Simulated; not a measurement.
**C₂H₁₀GaN: one molecule under many settings**

Aim: run C₂H₁₀GaN under a spread of inputs, and see what each costs and gives.

Computed with an electronic-structure code, Gaussian basis. Level: the settings change from run to run.

## Step 1: The relaxed structure

An earlier PBE0-D4 in a triple-zeta def2 set relaxation fixed the geometry.

SMILES `[CH3][GaH-]([CH3])[NH3+]`, 14 atoms, charge 0, spin multiplicity 1.

Atoms are counted from 1 here; the program's logs count them from 0.

Bond lengths: C1–Ga2 1.992 Å, C1–H5 1.094 Å, C1–H6 1.094 Å, C1–H7 1.094 Å, Ga2–C3 1.992 Å, Ga2–N4 2.174 Å, Ga2–H8 1.592 Å, C3–H9 1.094 Å, C3–H10 1.094 Å, C3–H11 1.094 Å, N4–H12 1.013 Å, N4–H13 1.013 Å, N4–H14 1.014 Å. Angles: Ga2–C1–H5 112.4°, Ga2–C1–H6 110.2°, Ga2–C1–H7 111.9°, H5–C1–H6 106.9°, H5–C1–H7 108.2°, H6–C1–H7 106.9°, C1–Ga2–C3 118.0°, C1–Ga2–N4 99.1°, C1–Ga2–H8 117.9°, C3–Ga2–N4 99.1°, C3–Ga2–H8 117.9°, N4–Ga2–H8 96.9°, Ga2–C3–H9 110.2°, Ga2–C3–H10 112.4°, Ga2–C3–H11 111.9°, H9–C3–H10 106.9°, H9–C3–H11 106.9°, H10–C3–H11 108.2° and more.

## Step 2: wB97X-V/STO-3G

Options: high accuracy.

File in.yaml:

```yaml
crystal:
  periodic: [false, false, false]
  atoms:
    - {symbol: C, position_ang: [-0.928325, 1.087934, -1.296216]}
    - {symbol: Ga, position_ang: [-0.521436, 0.197389, 0.438725]}
    - {symbol: C, position_ang: [1.163436, 0.699611, 1.375518]}
    - {symbol: N, position_ang: [0.070556, -1.755985, -0.309096]}
    - {symbol: H, position_ang: [-1.718520, 0.575334, -1.852110]}
    - {symbol: H, position_ang: [-1.273337, 2.111435, -1.123499]}
    - {symbol: H, position_ang: [-0.045139, 1.153335, -1.939099]}
    - {symbol: H, position_ang: [-1.745975, -0.300857, 1.325037]}
    - {symbol: H, position_ang: [1.054155, 1.679146, 1.849849]}
    - {symbol: H, position_ang: [1.427442, -0.008871, 2.165809]}
    - {symbol: H, position_ang: [2.009164, 0.772259, 0.684846]}
    - {symbol: H, position_ang: [0.324979, -2.366401, 0.458790]}
    - {symbol: H, position_ang: [-0.694533, -2.187532, -0.814443]}
    - {symbol: H, position_ang: [0.864633, -1.685997, -0.935112]}
basis:
  gaussian: {orbitals: STO-3G}
hamiltonian: {xc: {name: wB97X-V}}
accuracy: high
```

Started as:

```console
dft run in.yaml --threads 4 --pin off --events-out ev --progress --plain --max-ram 10444MiB
```

Output:

```text
Functional definition: wB97X-V
  name "wB97X-V"
  cite "Mardirossian & Head-Gordon, Phys. Chem. Chem. Phys. 16, 9904 (2014) doi:10.1039/C3CP54374A"
  cite "Becke, J. Chem. Phys. 107, 8554 (1997) doi:10.1063/1.475007"
  cite "Vydrov & Van Voorhis, J. Chem. Phys. 133, 244103 (2010) doi:10.1063/1.3521275"
  parameter omega = 0.3/bohr
  parameter cx = 0.167
  parameter cx1 = 0.603
  parameter cx2 = 1.194
  parameter css0 = 0.556
  parameter css1 = -0.257
  parameter cos0 = 1.219
  parameter cos1 = -1.850
  parameter b = 6.0
  parameter c = 0.01
  exchange = spin_sum(e_x_unif_sr(omega)*poly(b97_u_x, 1 - cx, cx1, cx2)) + cx*exact_x_sr(omega) + exact_x_lr(omega)
  correlation = spin_sum(e_c_pw_same_spin*poly(b97_u_same, css0, css1))
      + integral(e_c_pw_opposite_spin*poly(b97_u_opposite, cos0, cos1)) + vv10(b, c)
837 factors; integrals over basis functions are off by at most 3.1e-9 eV
283 factors; integrals over basis functions are off by at most 9.7e-10 eV
mean field evaluation 1: about -55229.6225 eV, gradient 3.2e2 eV
mean field evaluation 2: about -55385.2541 eV, gradient 9.1e1 eV
mean field evaluation 4: about -55436.8362 eV, gradient 3.2e1 eV
mean field evaluation 8: about -55440.1288 eV, gradient 5.9e-1 eV
mean field evaluation 16: about -55440.0750 eV, gradient 2.7e-3 eV
mean field evaluation 32: about -55440.0750 eV, gradient 2.7e-8 eV
mean field -55440.07497210 eV, -2037.3851765923 hartree, gradient 1.8e-8 eV, S^2 0.000000; 0 other end points of the search recorded, 0 dependent functions left out
reference -55440.07497196 eV, -2037.3851765872 hartree; 30, 30 occupied and 13, 13 virtual orbitals, 837 factors
Total energy: -55440.07497196 eV, -2037.3851765872 hartree
```

It took 21 s on 4 threads of Arm Neoverse V1, shared host; peak memory 0.37 GiB.

## Step 3: r2SCAN50/cc-pVDZ

Options: D3(BJ) with three-body dispersion.

in.yaml, as its differences from that of step 2:

```diff
@@ -18,4 +18,3 @@
 basis:
-  gaussian: {orbitals: STO-3G}
-hamiltonian: {xc: {name: wB97X-V}}
-accuracy: high
+  gaussian: {orbitals: cc-pVDZ}
+hamiltonian: {xc: {name: r2SCAN50}, dispersion: d3bjatm}
```

Same command.

Output:

```text
Functional definition: r2SCAN50
  name "r2SCAN50"
  cite "Bursch, Neugebauer, Ehlert & Grimme, J. Chem. Phys. 156, 134105 (2022) doi:10.1063/5.0086040"
  cite "Furness, Kaplan, Ning, Perdew & Sun, J. Phys. Chem. Lett. 11, 8208 (2020) doi:10.1021/acs.jpclett.0c02405"
  cite "Furness, Kaplan, Ning, Perdew & Sun, J. Phys. Chem. Lett. 11, 9248 (2020) doi:10.1021/acs.jpclett.0c03077"
  parent r2scan
  parameter a = 0.5
  parameter k0 = 0.174
  parameter k1 = 0.065
  parameter a1 = 4.9479
  exchange = (1 - a)*r2scan_x(k0 = k0, k1 = k1, a1 = a1) + a*exact_x
  correlation = r2scan_c
1149 factors; integrals over basis functions are off by at most 1.3e-3 eV
mean field evaluation 1: about -56093.3227 eV, gradient 5.5e1 eV
mean field evaluation 2: about -56095.5021 eV, gradient 4.5e1 eV
mean field evaluation 4: about -56100.2355 eV, gradient 1.1e0 eV
mean field evaluation 8: about -56100.6252 eV, gradient 1.0e-1 eV
mean field evaluation 16: about -56100.6252 eV, gradient 8.0e-5 eV
mean field -56100.62524755 eV, -2061.6599514779 hartree, gradient 8.0e-5 eV, S^2 0.000000; 0 other end points of the search recorded, 0 dependent functions left out
reference -56100.62525510 eV, -2061.6599517553 hartree; 30, 30 occupied and 89, 89 virtual orbitals, 1149 factors
Total energy: -56100.71872449 eV, -2061.6633866921 hartree
```

It took 3.2 s on 4 threads of Arm Neoverse V1, shared host; peak memory 0.29 GiB.

## Step 4: r2SCANh/aug-cc-pVTZ

in.yaml, as its differences from that of step 3:

```diff
@@ -18,3 +18,4 @@
 basis:
-  gaussian: {orbitals: cc-pVDZ}
-hamiltonian: {xc: {name: r2SCAN50}, dispersion: d3bjatm}
+  gaussian: {orbitals: aug-cc-pVTZ}
+hamiltonian: {xc: {name: r2SCANh}}
+output: {forces: true}
```

Same command.

Output:

```text
Functional definition: r2SCANh
  name "r2SCANh"
  cite "Bursch, Neugebauer, Ehlert & Grimme, J. Chem. Phys. 156, 134105 (2022) doi:10.1063/5.0086040"
  cite "Furness, Kaplan, Ning, Perdew & Sun, J. Phys. Chem. Lett. 11, 8208 (2020) doi:10.1021/acs.jpclett.0c02405"
  cite "Furness, Kaplan, Ning, Perdew & Sun, J. Phys. Chem. Lett. 11, 9248 (2020) doi:10.1021/acs.jpclett.0c03077"
  parent r2scan
  parameter a = 0.1
  parameter k0 = 0.174
  parameter k1 = 0.065
  parameter a1 = 4.9479
  exchange = (1 - a)*r2scan_x(k0 = k0, k1 = k1, a1 = a1) + a*exact_x
  correlation = r2scan_c
1697 factors; their error is unknown
mean field evaluation 1: about -56085.3719 eV, gradient 9.9e1 eV
mean field evaluation 2: about -56070.0586 eV, gradient 1.2e2 eV
mean field evaluation 4: about -56105.3575 eV, gradient 5.0e0 eV
mean field evaluation 8: about -56105.4176 eV, gradient 5.4e-2 eV
mean field evaluation 16: about -56105.4740 eV, gradient 1.6e-4 eV
mean field -56105.47397117 eV, -2061.8381387844 hartree, gradient 2.2e-5 eV, S^2 0.000000; 0 other end points of the search recorded, 0 dependent functions left out
the calculation of the forces begins
reference -56105.47399526 eV, -2061.8381396698 hartree; 30, 30 occupied and 397, 397 virtual orbitals, 1697 factors
Total energy: -56105.47399526 eV, -2061.8381396698 hartree
Atom 0 at    -0.928325     1.087934    -1.296216 Å, force    -0.000027    -0.004304     0.019093 eV/Å
Atom 1 at    -0.521436     0.197389     0.438725 Å, force    -0.031662    -0.023746     0.021110 eV/Å
Atom 2 at     1.163436     0.699611     1.375518 Å, force    -0.018795    -0.000992    -0.005044 eV/Å
Atom 3 at     0.070556    -1.755985    -0.309096 Å, force    -0.006426     0.021890     0.008255 eV/Å
Atom 4 at    -1.718520     0.575334    -1.852110 Å, force     0.059216     0.041348     0.036775 eV/Å
Atom 5 at    -1.273337     2.111435    -1.123499 Å, force     0.024624    -0.078109    -0.020417 eV/Å
Atom 6 at    -0.045139     1.153335    -1.939099 Å, force    -0.066144    -0.003990     0.044597 eV/Å
Atom 7 at    -1.745975    -0.300857     1.325037 Å, force     0.105213     0.044326    -0.075724 eV/Å
Atom 8 at     1.054155     1.679146     1.849849 Å, force     0.014833    -0.076253    -0.033065 eV/Å
Atom 9 at     1.427442    -0.008871     2.165809 Å, force    -0.014769     0.055117    -0.057582 eV/Å
Atom 10 at     2.009164     0.772259     0.684846 Å, force    -0.059693    -0.005185     0.052607 eV/Å
Atom 11 at     0.324979    -2.366401     0.458790 Å, force    -0.017602     0.038278    -0.086409 eV/Å
Atom 12 at    -0.694533    -2.187532    -0.814443 Å, force     0.084662     0.020432     0.040766 eV/Å
Atom 13 at     0.864633    -1.685997    -0.935112 Å, force    -0.073429    -0.028811     0.055038 eV/Å
Dipole moment:     0.304828    -0.827452    -0.359147 e Å
```

Run time: 20 s. Hardware: 4 threads of Arm Neoverse V1, shared host; peak memory 2.1 GiB.

Largest force 0.137 eV/Å, dipole 4.57 D.

## Step 5: PBE-QIDH/def2-TZVPP

Set apart from the defaults: unrestricted orbitals, a grid of angular degree 23, the search for lower states set to full.

in.yaml, as its differences from that of step 4:

```diff
@@ -18,4 +18,5 @@
 basis:
-  gaussian: {orbitals: aug-cc-pVTZ}
-hamiltonian: {xc: {name: r2SCANh}}
-output: {forces: true}
+  gaussian: {orbitals: def2-TZVPP, final_grid: {core_spheres: 8, valence_spheres: 7, degree: 23}}
+magnetization: {spin_polarized: true, initial_magnetization: 0}
+hamiltonian: {xc: {name: PBE-QIDH}}
+scf: {lower_state_search: full}
```

Same command.

Output:

```text
Functional definition: PBE-QIDH
  name "PBE-QIDH"
  cite "Brémond, Sancho-García, Pérez-Jiménez & Adamo, J. Chem. Phys. 141, 031101 (2014) doi:10.1063/1.4890314"
  cite "Perdew, Burke & Ernzerhof, Phys. Rev. Lett. 77, 3865 (1996) doi:10.1103/PhysRevLett.77.3865"
  parameter a = 3^(-1/3)
  parameter c = 1/3
  exchange = (1 - a)*pbe_x + a*exact_x
  correlation = (1 - c)*pbe_c + c*(mp2_os + mp2_ss)
1623 factors; integrals over basis functions are off by at most 1.1e-3 eV
mean field evaluation 1: about -56071.1450 eV, gradient 4.0e1 eV
mean field evaluation 2: about -56071.1459 eV, gradient 4.0e1 eV
mean field evaluation 4: about -56077.9106 eV, gradient 2.6e0 eV
mean field evaluation 8: about -56077.9363 eV, gradient 7.1e-2 eV
mean field evaluation 16: about -56077.9364 eV, gradient 5.0e-6 eV
mean field -56077.93635293 eV, -2060.8261499797 hartree, gradient 5.0e-6 eV, S^2 0.000000; 0 other end points of the search recorded, 0 dependent functions left out
12 core orbitals not correlated: weight in the atoms' cores, before any rotation towards them, 1.000 or more for the frozen orbitals, at most 0.000 for the correlated occupied ones
reference -56077.93636599 eV, -2060.8261504598 hartree; 18, 18 occupied and 251, 251 virtual orbitals, 1623 factors
second order -25.84722441 eV of doubles, -0.00000000 eV of singles
Total energy: -56086.55210746 eV, -2061.1427731189 hartree
```

Run time: 9 s. Hardware: 4 threads of Arm Neoverse V1, shared host; peak memory 0.93 GiB.

⟨S²⟩ 0.000.

## Step 6: PBE0-DH/cc-pVDZ

in.yaml, as its differences from that of step 5:

```diff
@@ -18,5 +18,4 @@
 basis:
-  gaussian: {orbitals: def2-TZVPP, final_grid: {core_spheres: 8, valence_spheres: 7, degree: 23}}
-magnetization: {spin_polarized: true, initial_magnetization: 0}
-hamiltonian: {xc: {name: PBE-QIDH}}
-scf: {lower_state_search: full}
+  gaussian: {orbitals: cc-pVDZ}
+hamiltonian: {xc: {name: PBE0-DH}}
+output: {forces: true}
```

Launched as before.

Output:

```text
Functional definition: PBE0-DH
  name "PBE0-DH"
  cite "Brémond & Adamo, J. Chem. Phys. 135, 024106 (2011) doi:10.1063/1.3604569"
  cite "Perdew, Burke & Ernzerhof, Phys. Rev. Lett. 77, 3865 (1996) doi:10.1103/PhysRevLett.77.3865"
  parameter a = 1/2
  parameter c = 1/8
  exchange = (1 - a)*pbe_x + a*exact_x
  correlation = (1 - c)*pbe_c + c*(mp2_os + mp2_ss)
1149 factors; integrals over basis functions are off by at most 1.3e-3 eV
mean field evaluation 1: about -56079.9870 eV, gradient 5.6e1 eV
mean field evaluation 2: about -56080.3648 eV, gradient 5.6e1 eV
mean field evaluation 4: about -56087.5177 eV, gradient 2.3e0 eV
mean field evaluation 8: about -56087.5447 eV, gradient 1.9e-1 eV
mean field evaluation 16: about -56087.5448 eV, gradient 4.7e-5 eV
mean field -56087.54479956 eV, -2061.1792538803 hartree, gradient 7.2e-6 eV, S^2 0.000000; 0 other end points of the search recorded, 0 dependent functions left out
12 core orbitals not correlated: weight in the atoms' cores, before any rotation towards them, 1.000 or more for the frozen orbitals, at most 0.000 for the correlated occupied ones
reference -56087.54482045 eV, -2061.1792546481 hartree; 18, 18 occupied and 89, 89 virtual orbitals, 1149 factors
second order -19.70613686 eV of doubles, -0.00000000 eV of singles
the calculation of the forces begins
Total energy: -56090.00808755 eV, -2061.2697780446 hartree
Atom 0 at    -0.928325     1.087934    -1.296216 Å, force     0.056061    -0.147932     0.229026 eV/Å
Atom 1 at    -0.521436     0.197389     0.438725 Å, force     0.000122     0.035945     0.004901 eV/Å
Atom 2 at     1.163436     0.699611     1.375518 Å, force    -0.225908    -0.095691    -0.131476 eV/Å
Atom 3 at     0.070556    -1.755985    -0.309096 Å, force    -0.091273     0.296972     0.114862 eV/Å
Atom 4 at    -1.718520     0.575334    -1.852110 Å, force    -0.153628    -0.087496    -0.113009 eV/Å
Atom 5 at    -1.273337     2.111435    -1.123499 Å, force    -0.068429     0.196759     0.030930 eV/Å
Atom 6 at    -0.045139     1.153335    -1.939099 Å, force     0.162251     0.019902    -0.123155 eV/Å
Atom 7 at    -1.745975    -0.300857     1.325037 Å, force     0.031120     0.014020    -0.022081 eV/Å
Atom 8 at     1.054155     1.679146     1.849849 Å, force    -0.019385     0.187620     0.093608 eV/Å
Atom 9 at     1.427442    -0.008871     2.165809 Å, force     0.057672    -0.126741     0.156938 eV/Å
Atom 10 at     2.009164     0.772259     0.684846 Å, force     0.161457     0.020140    -0.124439 eV/Å
Atom 11 at     0.324979    -2.366401     0.458790 Å, force     0.045085    -0.131997     0.040512 eV/Å
Atom 12 at    -0.694533    -2.187532    -0.814443 Å, force    -0.046532    -0.115848    -0.074588 eV/Å
Atom 13 at     0.864633    -1.685997    -0.935112 Å, force     0.091388    -0.065653    -0.082028 eV/Å
Dipole moment:     0.324056    -0.860694    -0.379069 e Å
```

Wall time 5.5 s (4 threads of Arm Neoverse V1, shared host); peak memory 0.32 GiB.

Largest force 0.331 eV/Å, dipole 4.78 D.

## Step 7: PBE/aug-cc-pVDZ

Set apart from the defaults: charge +1, multiplicity 2, atoms shaken by 0.15 Å, finite nuclei, D3(BJ) dispersion, high accuracy, the search for lower states set to off.

File in.yaml:

```yaml
crystal:
  periodic: [false, false, false]
  atoms:
    - {symbol: C, position_ang: [-0.792951, 1.076771, -1.649108]}
    - {symbol: Ga, position_ang: [-0.619372, 0.121432, 0.491499]}
    - {symbol: C, position_ang: [0.925971, 0.606352, 1.509457]}
    - {symbol: N, position_ang: [0.094427, -1.526778, -0.746586]}
    - {symbol: H, position_ang: [-1.814606, 0.700805, -1.790532]}
    - {symbol: H, position_ang: [-1.255512, 2.130349, -0.954790]}
    - {symbol: H, position_ang: [0.039812, 1.279739, -1.890683]}
    - {symbol: H, position_ang: [-1.894496, -0.323725, 1.495336]}
    - {symbol: H, position_ang: [1.035666, 1.534086, 2.055739]}
    - {symbol: H, position_ang: [1.559179, 0.087123, 1.824626]}
    - {symbol: H, position_ang: [2.065533, 0.924277, 0.617164]}
    - {symbol: H, position_ang: [0.292994, -2.214429, 0.592295]}
    - {symbol: H, position_ang: [-0.740735, -2.154635, -0.631169]}
    - {symbol: H, position_ang: [0.970229, -1.791871, -0.864431]}
basis:
  gaussian: {orbitals: aug-cc-pVDZ, nuclear_model: gaussian}
total_charge: 1
magnetization: {spin_polarized: true, initial_magnetization: 1}
hamiltonian: {xc: {name: PBE}, dispersion: d3bj}
accuracy: high
scf: {lower_state_search: off}
```

The command is unchanged.

Output:

```text
Functional definition: PBE
  name "PBE"
  cite "Perdew, Burke & Ernzerhof, Phys. Rev. Lett. 77, 3865 (1996) doi:10.1103/PhysRevLett.77.3865"
  parent pbe
  parameter kappa = 0.804
  parameter beta = 0.06672455060314922
  exchange = pbe_x(kappa = kappa, mu = beta*pi^2/3)
  correlation = pbe_c(beta = beta)
these checks for a lower state are left out or cut short: stability, starts, cluster_reference, orbital_swaps, neighbouring_geometries, increment
3943 factors; integrals over basis functions are off by at most 4.6e-9 eV
mean field evaluation 1: about -56020.1201 eV, gradient 1.0e2 eV
mean field evaluation 2: about -55780.3795 eV, gradient 1.8e2 eV
mean field evaluation 4: about -56053.5579 eV, gradient 5.8e1 eV
mean field evaluation 8: about -56074.7605 eV, gradient 1.6e0 eV
mean field evaluation 16: about -56074.7757 eV, gradient 3.4e-3 eV
mean field evaluation 32: about -56074.7757 eV, gradient 5.1e-8 eV
mean field -56074.77571584 eV, -2060.7099987091 hartree, gradient 5.1e-8 eV, S^2 0.754178; 0 other end points of the search recorded, 0 dependent functions left out
reference -56074.77573297 eV, -2060.7099993386 hartree; 30, 29 occupied and 165, 166 virtual orbitals, 3943 factors
Total energy: -56075.05657465 eV, -2060.7203200798 hartree
Checks for a lower state left out: stability, starts, cluster_reference, orbital_swaps, neighbouring_geometries, increment
```

It took 12 s on 4 threads of Arm Neoverse V1, shared host; peak memory 0.91 GiB.

⟨S²⟩ 0.754.

## Step 8: r2SCANh/ANO-RCC-VTZP

Set apart from the defaults: a point charge of 0.50 e beside it, high accuracy.

File in.yaml:

```yaml
crystal:
  periodic: [false, false, false]
  atoms:
    - {symbol: C, position_ang: [-0.928325, 1.087934, -1.296216]}
    - {symbol: Ga, position_ang: [-0.521436, 0.197389, 0.438725]}
    - {symbol: C, position_ang: [1.163436, 0.699611, 1.375518]}
    - {symbol: N, position_ang: [0.070556, -1.755985, -0.309096]}
    - {symbol: H, position_ang: [-1.718520, 0.575334, -1.852110]}
    - {symbol: H, position_ang: [-1.273337, 2.111435, -1.123499]}
    - {symbol: H, position_ang: [-0.045139, 1.153335, -1.939099]}
    - {symbol: H, position_ang: [-1.745975, -0.300857, 1.325037]}
    - {symbol: H, position_ang: [1.054155, 1.679146, 1.849849]}
    - {symbol: H, position_ang: [1.427442, -0.008871, 2.165809]}
    - {symbol: H, position_ang: [2.009164, 0.772259, 0.684846]}
    - {symbol: H, position_ang: [0.324979, -2.366401, 0.458790]}
    - {symbol: H, position_ang: [-0.694533, -2.187532, -0.814443]}
    - {symbol: H, position_ang: [0.864633, -1.685997, -0.935112]}
basis:
  gaussian: {orbitals: ANO-RCC-VTZP, point_charges: [{charge: 0.50, position_ang: [6.314, -0.206, 0.918]}]}
hamiltonian: {xc: {name: r2SCANh}}
accuracy: high
```

Launched as before.

Output:

```text
Functional definition: r2SCANh
  name "r2SCANh"
  cite "Bursch, Neugebauer, Ehlert & Grimme, J. Chem. Phys. 156, 134105 (2022) doi:10.1063/5.0086040"
  cite "Furness, Kaplan, Ning, Perdew & Sun, J. Phys. Chem. Lett. 11, 8208 (2020) doi:10.1021/acs.jpclett.0c02405"
  cite "Furness, Kaplan, Ning, Perdew & Sun, J. Phys. Chem. Lett. 11, 9248 (2020) doi:10.1021/acs.jpclett.0c03077"
  parent r2scan
  parameter a = 0.1
  parameter k0 = 0.174
  parameter k1 = 0.065
  parameter a1 = 4.9479
  exchange = (1 - a)*r2scan_x(k0 = k0, k1 = k1, a1 = a1) + a*exact_x
  correlation = r2scan_c
5321 factors; integrals over basis functions are off by at most 4.3e-9 eV
mean field evaluation 1: about -56606.3036 eV, gradient 9.3e1 eV
mean field evaluation 2: about -56592.7641 eV, gradient 1.2e2 eV
mean field evaluation 4: about -56623.6501 eV, gradient 6.4e0 eV
mean field evaluation 8: about -56623.7409 eV, gradient 4.5e-1 eV
mean field evaluation 16: about -56623.7412 eV, gradient 9.8e-5 eV
mean field -56623.74115894 eV, -2080.8841066409 hartree, gradient 6.1e-8 eV, S^2 0.000000; 0 other end points of the search recorded, 0 dependent functions left out
reference -56623.74116124 eV, -2080.8841067255 hartree; 30, 30 occupied and 243, 243 virtual orbitals, 5321 factors
Total energy: -56623.74116124 eV, -2080.8841067255 hartree
Relativity: scalar
```

It took 1.8 min on 4 threads of Arm Neoverse V1, shared host; peak memory 3 GiB.

(Part 1 of 2 ends here.)
